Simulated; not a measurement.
## Molecular dynamics of Ca₄B₄H₂Pd₁₂N

Input:

```yaml
accuracy: low
crystal:
  lattice:
    - [6.050602, 0.0, 0.0]
    - [0.0, 8.556844, 0.0]
    - [0.0, 0.0, 19.537952]
  atoms:
    - { symbol: Ca, position: [0.5, 0.25, 0.0511824] }
    - { symbol: B, position: [0.0, 0.0, 0.0511824] }
    - { symbol: Pd, position: [0.25, 0.0, 0.1286036] }
    - { symbol: Pd, position: [0.75, 0.0, 0.1286036] }
    - { symbol: Pd, position: [0.0, 0.25, 0.0511824] }
    - { symbol: Ca, position: [0.0, 0.25, 0.2060247] }
    - { symbol: B, position: [0.5, 0.0, 0.2060247] }
    - { symbol: Pd, position: [0.75, 0.0, 0.2834459] }
    - { symbol: Pd, position: [0.25, 0.0, 0.2834459] }
    - { symbol: Pd, position: [0.5, 0.25, 0.2060247] }
    - { symbol: Ca, position: [0.5, 0.75, 0.0511824] }
    - { symbol: B, position: [0.0, 0.5, 0.0511824] }
    - { symbol: Pd, position: [0.25, 0.5, 0.1286036] }
    - { symbol: Pd, position: [0.75, 0.5, 0.1286036] }
    - { symbol: Pd, position: [0.0, 0.75, 0.0511824] }
    - { symbol: Ca, position: [0.0, 0.75, 0.2060247] }
    - { symbol: B, position: [0.5, 0.5, 0.2060247] }
    - { symbol: Pd, position: [0.75, 0.5, 0.2834459] }
    - { symbol: Pd, position: [0.25, 0.5, 0.2834459] }
    - { symbol: Pd, position: [0.5, 0.75, 0.2060247] }
    - { symbol: "N", position: [0.7465338, 0.7475256, 0.4236669] }
    - { symbol: H, position: [0.6180197, 0.7255507, 0.4543764] }
    - { symbol: H, position: [0.8750478, 0.7695005, 0.4543764] }
basis:
  ecutwfc: 420.0
kpoints:
  mp_grid: { grid: [2, 2, 1] }
hamiltonian:
  xc: pbe
scf:
  occupations: { method: fermi_dirac, width: 0.05 }
  lower_state_search: "off"
md:
  timestep: 0.5
  n_steps: 340
  ensemble: nve
  initial_velocities: zero
  seed: 189165
  initial_site_velocities:
    - { site: 20, velocity: [0.019952, 0.0, -0.023778] }
    - { site: 21, velocity: [0.019952, 0.0, -0.023778] }
    - { site: 22, velocity: [0.019952, 0.0, -0.023778] }
  constraints: [{ sites: [0, 1, 4, 10, 11, 14] }]
```

Launched with:

```bash
$ dft run input.yaml --threads 4 --pin off --max-ram 10240MiB --backend cpu --events-out ev --progress --plain --runs-dir out
```

It starts from an unrelaxed structure (largest force component 2.34 eV/Å).

Output, in part (step lines):

```
md step     0: t =     0.00 fs  T =   364.1 K  F+E_penalty+E_count = -91981.75424008 eV  E_kin = 0.800006 eV  conserved = -91980.95423406 eV  (14 SCF iters)
md step     1: t =     0.50 fs  T =   371.5 K  F+E_penalty+E_count = -91981.77068005 eV  E_kin = 0.816333 eV  conserved = -91980.95434685 eV  (8 SCF iters)
md step     2: t =     1.00 fs  T =   382.0 K  F+E_penalty+E_count = -91981.79401508 eV  E_kin = 0.839394 eV  conserved = -91980.95462146 eV  (9 SCF iters)
md step     3: t =     1.50 fs  T =   393.7 K  F+E_penalty+E_count = -91981.81998235 eV  E_kin = 0.865063 eV  conserved = -91980.95491906 eV  (9 SCF iters)
md step     4: t =     2.00 fs  T =   404.5 K  F+E_penalty+E_count = -91981.84389346 eV  E_kin = 0.888786 eV  conserved = -91980.95510745 eV  (9 SCF iters)
md step     5: t =     2.50 fs  T =   413.0 K  F+E_penalty+E_count = -91981.86267538 eV  E_kin = 0.907550 eV  conserved = -91980.95512511 eV  (5 SCF iters)
md step     6: t =     3.00 fs  T =   419.1 K  F+E_penalty+E_count = -91981.87587675 eV  E_kin = 0.920885 eV  conserved = -91980.95499136 eV  (4 SCF iters)
md step     7: t =     3.50 fs  T =   423.5 K  F+E_penalty+E_count = -91981.88544921 eV  E_kin = 0.930675 eV  conserved = -91980.95477415 eV  (4 SCF iters)
[... lines left out ...]
md step   340: t =   170.00 fs  T =   869.3 K  F+E_penalty+E_count = -91982.86522845 eV  E_kin = 1.910118 eV  conserved = -91980.95511056 eV  (8 SCF iters)
```

The steps, from the saved trajectory:

| time (fs) | T (K) | potential energy less start (eV) | conserved less start (meV/atom) |
| --- | --- | --- | --- |
| 0 | 364 | 0.000 | 0.00 |
| 5.5 | 453 | -0.196 | -0.01 |
| 11 | 585 | -0.486 | -0.02 |
| 16.5 | 733 | -0.812 | -0.02 |
| 22 | 877 | -1.128 | -0.04 |
| 27.5 | 1022 | -1.446 | -0.04 |
| 33 | 1194 | -1.824 | -0.03 |
| 38.5 | 1403 | -2.283 | -0.04 |
| 44 | 1566 | -2.641 | -0.04 |
| 49.5 | 1429 | -2.343 | -0.07 |
| 55 | 676 | -0.686 | -0.01 |
| 60.5 | 510 | -0.321 | 0.01 |
| 66 | 1169 | -1.771 | -0.06 |
| 71.5 | 1436 | -2.356 | -0.05 |
| 77 | 1323 | -2.108 | -0.03 |
| 82.5 | 1172 | -1.777 | -0.06 |
| 88 | 849 | -1.065 | -0.03 |
| 93.5 | 588 | -0.493 | -0.02 |
| 99 | 375 | -0.025 | 0.00 |
| 104.5 | 372 | -0.017 | -0.01 |
| 110 | 423 | -0.130 | 0.00 |
| 115.5 | 562 | -0.435 | -0.02 |
| 121 | 660 | -0.651 | -0.02 |
| 126.5 | 845 | -1.059 | -0.04 |
| 132 | 1021 | -1.445 | -0.04 |
| 137.5 | 1205 | -1.850 | -0.05 |
| 143 | 1290 | -2.035 | -0.04 |
| 148.5 | 1208 | -1.856 | -0.03 |
| 154 | 992 | -1.380 | -0.02 |
| 159.5 | 792 | -0.942 | -0.01 |
| 165 | 839 | -1.045 | -0.04 |

The run went to its last step. The conserved energy stayed within 0.089 meV per atom of its start (net change -0.038 meV per atom), so the integration is sound. A run of 0.17 ps of so small a system gives no equilibrium averages. Limits of this set-up: coarse k mesh, thin slab, slab without dipole correction, odd electron count without spin, a typed lattice constant that wasn't relaxed here, low accuracy level.

Mean squared displacements from the first frame to the last: Ca 0.10 Å², B 0.01 Å², Pd 0.06 Å², N 3.02 Å², H 3.08 Å².

Last frame:

```xyz
23
Lattice="6.0506 0.0000 0.0000 0.0000 8.5568 0.0000 0.0000 0.0000 19.5380" Properties=species:S:1:pos:R:3
Ca 3.025 2.139 1.000
B 0.000 0.000 1.000
Pd 1.656 0.198 2.305
Pd 4.452 0.107 2.310
Pd 0.000 2.139 1.000
Ca -0.066 2.162 4.247
B 3.182 -0.006 4.065
Pd 4.513 -0.362 5.545
Pd 1.609 -0.025 5.398
Pd 3.076 2.150 4.107
Ca 3.025 6.418 1.000
B 0.000 4.278 1.000
Pd 1.649 4.112 2.314
Pd 4.448 4.190 2.313
Pd 0.000 6.418 1.000
Ca -0.027 6.409 4.609
B 3.133 4.289 4.082
Pd 4.569 4.644 5.550
Pd 1.574 4.324 5.409
Pd 3.012 6.410 3.790
N 5.420 5.846 6.897
H 4.726 6.199 7.559
H 5.978 5.358 7.661
```

Time of the run: 35 min on 4 threads of Intel(R) Xeon(R) 6975P-C (Granite Rapids) (shared host), peak memory 3.3 GiB.
